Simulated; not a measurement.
# TiCo2: convergence and cost, part 2 of 2

The task, for TiCo2: sweep the k-point mesh shifted by half a step.

DFT PBEsol, scalar-relativistic, plane waves, PAW.

## (5) K-point mesh shifted by half a step set to 8×8×8

input.yaml reads:

```yaml
crystal:
  lattice:
    - [0.0, 3.352, 3.352]
    - [3.352, 0.0, 3.352]
    - [3.352, 3.352, 0.0]
  atoms:
    - { symbol: Ti, position: [0.5, 0.5, 0.5], spin: -0.31 }
    - { symbol: Ti, position: [0.75, 0.75, 0.75], spin: -0.31 }
    - { symbol: Co, position: [0.125, 0.125, 0.125], spin: 0.82 }
    - { symbol: Co, position: [0.625, 0.125, 0.125], spin: 0.82 }
    - { symbol: Co, position: [0.125, 0.125, 0.625], spin: 0.82 }
    - { symbol: Co, position: [0.125, 0.625, 0.125], spin: 0.82 }
basis:
  ecutwfc: 420
kpoints:
  mp_grid: { grid: [8, 8, 8], shift: [0.5, 0.5, 0.5] }
hamiltonian:
  xc: pbesol
scf:
  occupations: { method: gaussian, width: 0.1 }
output:
  forces: true
  stress: true
  eigenvalues: true
  populations: true
magnetization:
  spin_polarized: true
```

Run with:

```sh
dft run input.yaml --threads 1 --pin off --max-ram 2560MiB --backend cpu --events-out ev --progress --plain --runs-dir out
```

Output:

```text
Warning: crystal.symmetry: narrowed to the stabiliser of the k-point mesh — unitary ops 48 → 12; excluded 36 operations that carry a point of the 8×8×8 mesh (shift [0.5, 0.5, 0.5]) off the mesh (the run samples exactly the mesh kpoints.mp_grid names, as under crystal.symmetry.detect: false, and its converged state has the mesh's symmetry, not the crystal's; ε∞, the Born charges and the force constants of a linear response (`dielectric:` by the response, `phonons.method: dfpt`) are averaged over those of the crystal's operations that the state keeps within a tolerance, where `mesh_tensors`, `unaveraged_element` or `gamma_mean_max_change_ev_ang2` stands beside them; a row that `dielectric.field_direction` solves alone is averaged likewise, with nothing beside; a Γ-centred mesh of equal divisions is mapped onto itself by every operation and keeps the whole group, as does a half-shifted one under kpoints.further_shifts: images)
Warning: RAYON_NUM_THREADS=1 ignored (pool sized by the plan → 1); use --threads N
Engine: dft, x86_64-unknown-linux-gnu
Pseudopotentials: kind: paw
Pseudopotential: Ti, paw, valence charge 12, recommended cutoff 420 eV (normal), Ti.paw
Pseudopotential: Co, paw, valence charge 17, recommended cutoff 420 eV (normal), Co.paw
Functional definition: PBEsol
  exchange = pbesol_x
  correlation = pbesol_c
Crystal: 6 atoms, lattice volume = 75.326 Å³
Basis set: ecut = 420 eV, 1459 PW (Γ), exchange–correlation on 64×64×64 points (8 copies of the dense FFT grid, shifted against one another)
Bands: 58, of which v1, the nominal top of the filled ones, is band 46 counted from 1 (45 counted from 0)
Symmetry: 12 space group operations
k-points: 60 of 512
Non-local potential: Ti, projectors of the file, l = 0: 3, l = 1: 2, l = 2: 3, l = 3: 1
Non-local potential: Co, projectors of the file, l = 0: 3, l = 1: 2, l = 2: 3, l = 3: 1
PAW form: soft (Blöchl's): semilocal exchange-correlation on the pseudo side does not see the compensation charge
PAW frozen core: Ti, regenerated for the run's functional, and the local potential with it (the file was generated under x = pbe(κ = 0.804, μ = 0.2195149727645171), c = pbe(β = 0.06672455060314922))
PAW frozen core: Co, regenerated for the run's functional, and the local potential with it (the file was generated under x = pbe(κ = 0.804, μ = 0.2195149727645171), c = pbe(β = 0.06672455060314922))
PAW one-centre angular grid: Ti, 590 points (default); XC on 64 Gauss nodes
PAW one-centre angular grid: Co, 590 points (default); XC on 64 Gauss nodes
Initial density: superposition of atomic densities (chi_scale 0.1, normalization cell)
Starting moments: Σ|m| = 3.9 μB on 6 of 6 sites
Initial wavefunctions: pseudopotential atomic-orbital guess
Functional: x = pbesol(κ = 0.804, μ = 0.12345679012345678), c = pbesol(β = 0.046)
SCF iter   1: F=—  HF=-25322.747121 eV  |F-HF|=—  |Δ(HF+E_count)|=         —  Δρ=9.63e-2 (↑3.73e-2 ↓9.63e-2)  dr2=8.14e0  dr2_m=8.84e-1  M=3.720 μB ∫|m|=4.571 μB  β_m=0.30  ethr=3.10e-3  ⟨swp⟩=3.6  Hψ=19805  notcnv=0
Mixer restart at iter 1: flushing history
preconditioner: auto → Kerker (q_TF=auto, 2.821 Å⁻¹)  [metal: Δε(μ)=0.013 eV  Ē_g=4.670 eV  σ=0.100 eV  W_gap=0.08  n_scr=26 (ndim 8)  ℏωp=28.4 eV  f_vac=0.000  D(μ)=5.80/eV (n_scr^D=58)]
spin=Collinear: Kerker preconditioning applied to the charge; magnetization (m = ρ↑ − ρ↓) channel mixes plain (no charge-response kernel on spin).
SCF iter   2: F=—  HF=-25319.181343 eV  |F-HF|=—  |Δ(HF+E_count)|=    3.57e0  Δρ=3.36e-2 (↑2.69e-2 ↓3.36e-2)  dr2=3.10e0  dr2_m=2.35e-1  M=3.289 μB ∫|m|=4.338 μB  β_m=0.37  ethr=3.10e-3  ⟨swp⟩=2.0  Hψ=11383  notcnv=0  defer=554
SCF iter   3: F=—  HF=-25320.052535 eV  |F-HF|=—  |Δ(HF+E_count)|=   8.71e-1  Δρ=1.86e-2 (↑1.86e-2 ↓1.80e-2)  dr2=2.11e0  dr2_m=1.94e-2  M=2.951 μB ∫|m|=4.129 μB  β_m=0.63  ethr=3.10e-3  ⟨swp⟩=2.0  Hψ=7881  notcnv=0  defer=555
SCF iter   4: F=—  HF=-25321.569941 eV  |F-HF|=—  |Δ(HF+E_count)|=    1.52e0  Δρ=2.51e-2 (↑7.95e-3 ↓2.51e-2)  dr2=9.99e-1  dr2_m=7.43e-2  M=2.296 μB ∫|m|=3.727 μB  β_m=0.82  ethr=2.30e-3  ⟨swp⟩=2.8  Hψ=10576  notcnv=0  defer=541
SCF iter   5: F=—  HF=-25321.657718 eV  |F-HF|=—  |Δ(HF+E_count)|=   8.78e-2  Δρ=1.15e-2 (↑8.37e-3 ↓1.15e-2)  dr2=1.85e-1  dr2_m=2.05e-3  M=2.145 μB ∫|m|=3.661 μB  β_m=0.91  ethr=1.09e-3  ⟨swp⟩=2.8  Hψ=11068  notcnv=0  defer=409
SCF iter   6: F=—  HF=-25321.679750 eV  |F-HF|=—  |Δ(HF+E_count)|=   2.20e-2  Δρ=4.21e-3 (↑2.52e-3 ↓4.21e-3)  dr2=2.06e-2  dr2_m=6.22e-4  M=2.185 μB ∫|m|=3.748 μB  β_m=0.93  ethr=2.01e-4  ⟨swp⟩=2.3  Hψ=10498  notcnv=0  defer=394
SCF iter   7: F=—  HF=-25321.678994 eV  |F-HF|=—  |Δ(HF+E_count)|=   7.57e-4  Δρ=1.09e-3 (↑1.09e-3 ↓7.70e-4)  dr2=8.12e-4  dr2_m=3.42e-4  M=2.189 μB ∫|m|=3.796 μB  β_m=0.97  ethr=2.23e-5  ⟨swp⟩=2.0  Hψ=10272  notcnv=0  defer=394
SCF iter   8: F=—  HF=-25321.679184 eV  |F-HF|=—  |Δ(HF+E_count)|=   1.91e-4  Δρ=1.40e-3 (↑1.26e-3 ↓1.40e-3)  dr2=2.89e-3  dr2_m=8.77e-5  M=2.192 μB ∫|m|=3.822 μB  β_m=0.97  ethr=8.83e-7  ⟨swp⟩=2.0  Hψ=12646  notcnv=0  defer=394
SCF iter   9: F=—  HF=-25321.678966 eV  |F-HF|=—  |Δ(HF+E_count)|=   2.18e-4  Δρ=8.13e-4 (↑5.24e-4 ↓8.13e-4)  dr2=7.24e-4  dr2_m=2.04e-5  M=2.195 μB ∫|m|=3.839 μB  β_m=0.86  ethr=8.83e-7  ⟨swp⟩=2.0  Hψ=12543  notcnv=0  defer=394
SCF iter  10: F=—  HF=-25321.678964 eV  |F-HF|=—  |Δ(HF+E_count)|=   1.80e-6  Δρ=5.11e-4 (↑8.53e-5 ↓5.11e-4)  dr2=1.59e-4  dr2_m=4.05e-5  M=2.199 μB ∫|m|=3.848 μB  β_m=0.93  ethr=7.87e-7  ⟨swp⟩=2.0  Hψ=8888  notcnv=0  defer=394
SCF iter  11: F=—  HF=-25321.678968 eV  |F-HF|=—  |Δ(HF+E_count)|=   3.49e-6  Δρ=2.14e-4 (↑5.47e-5 ↓2.14e-4)  dr2=2.18e-5  dr2_m=1.17e-5  M=2.202 μB ∫|m|=3.858 μB  β_m=0.96  ethr=1.73e-7  ⟨swp⟩=1.5  Hψ=8091  notcnv=0  defer=394
SCF iter  12: F=—  HF=-25321.678969 eV  |F-HF|=—  |Δ(HF+E_count)|=   1.27e-6  Δρ=6.46e-5 (↑3.19e-5 ↓6.46e-5)  dr2=6.81e-6  dr2_m=2.37e-7  M=2.205 μB ∫|m|=3.866 μB  β_m=0.98  ethr=2.37e-8  ⟨swp⟩=1.6  Hψ=8357  notcnv=0  defer=394
SCF iter  13: F=—  HF=-25321.678969 eV  |F-HF|=—  |Δ(HF+E_count)|=   4.07e-7  Δρ=2.88e-5 (↑1.16e-5 ↓2.88e-5)  dr2=1.02e-6  dr2_m=5.51e-8  M=2.205 μB ∫|m|=3.866 μB  β_m=0.93  ethr=7.41e-9  ⟨swp⟩=2.0  Hψ=8888  notcnv=0  defer=394
SCF iter  14: F=—  HF=-25321.678969 eV  |F-HF|=—  |Δ(HF+E_count)|=   9.43e-8  Δρ=2.47e-6 (↑2.47e-6 ↓2.09e-6)  dr2=7.27e-9  dr2_m=5.78e-10  M=2.205 μB ∫|m|=3.866 μB  β_m=0.97  ethr=1.11e-9  ⟨swp⟩=2.0  Hψ=8977  notcnv=0  defer=394
SCF iter  15: F=—  HF=-25321.678969 eV  |F-HF|=—  |Δ(HF+E_count)|=   5.88e-9  Δρ=5.50e-6 (↑3.40e-6 ↓5.50e-6)  dr2=4.23e-8  dr2_m=8.77e-10  M=2.205 μB ∫|m|=3.866 μB  β_m=0.97  ethr=7.90e-12  ⟨swp⟩=2.0  Hψ=12545  notcnv=0  defer=394
SCF iter  16: F=-25321.678969 eV  HF=-25321.678969 eV  |F-HF|=3.85e-8  |Δ(HF+E_count)|=  1.46e-10  Δρ=5.45e-6 (↑2.66e-6 ↓5.45e-6)  dr2=4.03e-8  dr2_m=1.52e-9  M=2.205 μB ∫|m|=3.866 μB  ethr=7.90e-12  ⟨swp⟩=7.1  Hψ=24579  notcnv=0
SCF 1 converged in 16 iterations: F = -25321.678969 eV  dr2 = 4.03e-8
SCF converged after 16 iterations
Magnetization: 2.2050 μB (47.1025 up, 44.8975 down)
Absolute magnetization: 3.8663 μB (∫|ρ↑−ρ↓|, with the PAW one-centre terms)
Spin contamination: 0.2626 ħ² per cell (⟨S²⟩ above its minimum at these occupations)
Per-site moments (μB) at R_I (Å): [(-0.28869661317705425, 1.1464742744061027), (-0.28869661317705403, 1.1464742744061027), (0.7600701980040219, 0.9777165463466391), (0.7530014147160895, 0.9777165463466391), (0.7530014147160892, 0.9777165463466391), (0.7530014147160894, 0.9777165463466391)]
Free energy (F): -25321.678969 eV
Harris-Foulkes:  -25321.678969 eV  (|F-HF|=3.85e-8)
Internal energy: -25321.638400 eV  (E = F + TS)
E sigma→0 (E₀):  -25321.658685 eV
Entropy (-TS):   -0.040569 eV (-6.762 meV/atom)
Fermi energy:    16.865474 eV
--- Per-component energies (eV) ---
  E_band       = -1330.655634
  E_kinetic    = 2366.393247
  E_local      = -14360.359275  (includes V_loc(G=0)·N_el)
  E_nonlocal   = 1828.521298
  E_hartree    = 6090.589534
  E_xc         = -827.785839
  E_vxc        = -1065.554092  (∫ρ·V_xc dr)
  E_paw        = -7969.142191  (= ΣΔE_a)
  E_vpaw       = -2280.819747  (= ΣTr[D̂ρ^β])
  E_aug_tail   = 0.000459  (compensation charges beyond the density's cutoff)
  E_ewald      = -12450.888079
  E_core_change = 1.032446  (= ΣΔE_core)
  E_smearing   = -0.040569  (= −TS)
  E_closure    = -0.000000  (closes the sum)
  Σ components = -25321.678969   (vs F -25321.678969, Δ=0.00e0)
--- Forces (eV/Å), atoms counted from 1 ---
  atom   1  Ti    -0.00104016    -0.00104016    -0.00104016
  atom   2  Ti     0.00104016     0.00104016     0.00104016
  atom   3  Co    -0.00000000    -0.00000000    -0.00000000
  atom   4  Co     0.00000000     0.00000000    -0.00000000
  atom   5  Co     0.00000000    -0.00000000     0.00000000
  atom   6  Co     0.00000000     0.00000000     0.00000000
  max |Σ_I F_I| component: 2.39e-18 eV/Å
--- Stress (GPa, compression-positive) ---
      -11.621712      -0.009283      -0.009283
       -0.009283     -11.621712      -0.009283
       -0.009283      -0.009283     -11.621712
  P = ⅓ Tr σ = -11.6217 GPa (-116.217 kbar)
--- Band table (eV; the first three rows and the last of 120) ---
  k-point 0 ↑: bands = ["-78.3346", "-78.2706", "-78.2653", "-78.2653", "-42.0686", "-41.8054", "-41.8029", "-41.8029", "-41.7073", "-41.7073", "-41.5711", "-41.5662", "-41.5662", "-41.5556", "-41.5556", "-41.5517", "-39.9005", "-39.8184", "-16.3006", "-16.3006", "-16.3002", "-16.1151", "-16.1130", "-16.1130", "8.7828", "11.9558", "12.7280", "12.7313", "12.7313", "13.4896", "13.5226", "13.5226", "13.8042", "13.8042", "15.5548", "15.5548", "15.6574", "15.7217", "15.7217", "15.7987", "15.7987", "15.8504", "15.9215", "15.9215", "16.2010", "16.2576", "16.2576", "17.2073", "17.2312", "17.2312", "17.4741", "17.7752", "17.7752", "18.3419", "19.4354", "19.4354", "22.1221", "22.3647"]
  k-point 1 ↑: bands = ["-78.3321", "-78.2719", "-78.2666", "-78.2653", "-42.0543", "-41.8041", "-41.7978", "-41.7951", "-41.7053", "-41.7025", "-41.5879", "-41.5723", "-41.5681", "-41.5620", "-41.5586", "-41.5540", "-39.8969", "-39.8215", "-16.3075", "-16.3032", "-16.2968", "-16.1187", "-16.1103", "-16.1070", "9.0134", "12.0456", "12.7412", "12.7697", "12.8108", "13.3824", "13.5870", "13.5891", "13.8401", "13.8615", "15.2586", "15.3647", "15.4009", "15.4412", "15.4808", "15.7693", "15.7965", "15.8520", "15.9000", "16.1634", "16.1682", "16.3508", "16.4845", "16.8968", "17.2144", "17.3174", "17.3439", "17.7118", "17.7450", "18.9208", "19.3694", "19.4050", "21.3393", "21.7571"]
  k-point 2 ↑: bands = ["-78.3266", "-78.2757", "-78.2683", "-78.2653", "-42.0242", "-41.7992", "-41.7863", "-41.7819", "-41.6966", "-41.6904", "-41.6260", "-41.5931", "-41.5843", "-41.5656", "-41.5624", "-41.5545", "-39.8890", "-39.8284", "-16.3161", "-16.3099", "-16.2938", "-16.1232", "-16.1034", "-16.0989", "9.5613", "12.1774", "12.8122", "12.8758", "12.9383", "13.1484", "13.7172", "13.7459", "13.9491", "14.0028", "14.8224", "14.9547", "14.9813", "15.0969", "15.1377", "15.3195", "15.7794", "15.7836", "15.8473", "16.0429", "16.0981", "16.7167", "16.7538", "16.9698", "17.2516", "17.2976", "17.3398", "17.7403", "17.7922", "19.2800", "19.3751", "19.4465", "20.2080", "21.2921"]
  k-point 59 ↓: bands = ["-77.4208", "-77.3878", "-77.3702", "-77.3700", "-41.0786", "-40.9073", "-40.8910", "-40.8718", "-40.8348", "-40.8034", "-40.7825", "-40.7716", "-40.7660", "-40.6970", "-40.6900", "-40.6808", "-40.1255", "-40.0945", "-16.5900", "-16.5792", "-16.5389", "-16.3948", "-16.3498", "-16.3421", "10.9074", "11.7968", "13.1209", "13.2717", "13.4089", "13.8243", "14.4237", "14.5568", "14.6450", "14.7506", "14.7850", "14.8342", "14.9781", "15.0133", "15.1572", "15.1748", "16.3993", "16.4017", "16.4271", "16.7358", "16.9029", "17.1506", "17.2082", "17.3314", "17.3516", "17.5608", "18.0138", "18.1019", "18.2754", "18.4543", "19.1971", "19.3423", "20.2843", "20.5956"]
--- Löwdin populations: 6 sites ---
  site symbol       q [e]    m [muB]
     0     Ti     11.7701    -0.3555
     1     Ti     11.7701    -0.3555
     2     Co     16.8315     0.7602
     3     Co     16.8321     0.7532
     4     Co     16.8321     0.7532
     5     Co     16.8321     0.7532
  spilling = 0.012303 (of n_electrons = 92.000000)
```

Wall time 49 s (1 thread of Intel Xeon Platinum 8375C at 2.90GHz (Ice Lake), shared host); peak memory 0.73 GiB.

Result: -4220.2764 eV/atom at zero smearing, pressure -11.62 GPa and no gap on the mesh. Site moments in spheres: Ti -0.29 (×2), Co +0.76, Co +0.75 (×3) μB; cell moment 2.21 μB. The log warns that the mesh lowers the symmetry.

## (6) What the k-point mesh shifted by half a step changes

ΔE: energy per atom at zero smearing, less that of the base run (10×10×10 mesh through Γ, Gaussian smearing of 0.1 eV). Pressure is positive in compression.

| shifted mesh | ΔE (meV/atom) | pressure (GPa) | largest change of a force component (eV/Å) | cell moment (μB) | irreducible points | SCF cycles | CPU time |
| --- | --- | --- | --- | --- | --- | --- | --- |
| 4×4×4 | -2.85 | -11.76 | 0.004 | 2.12 | 10 | 15 | 9.9 s |
| 6×6×6 | 0.85 | -11.68 | 0.016 | 2.15 | 28 | 16 | 28 s |
| 8×8×8 | -0.38 | -11.62 | 0.001 | 2.21 | 60 | 16 | 49 s |

CPU times come from a shared host, so they are rough.

## (7) Results

What follows sums up all 2 parts.

| quantity | value |
| --- | --- |
| largest energy shift, k-point mesh shifted by half a step | -2.85 meV/atom at 4×4×4 |

What this shows: The densest shifted mesh lands 0.38 meV/atom from the base run. The shift lowers the symmetry that the mesh keeps. The listed cell is far from this method's equilibrium (-11.7 GPa, forces up to 0.00 eV/Å), so its values are not those of the relaxed crystal.
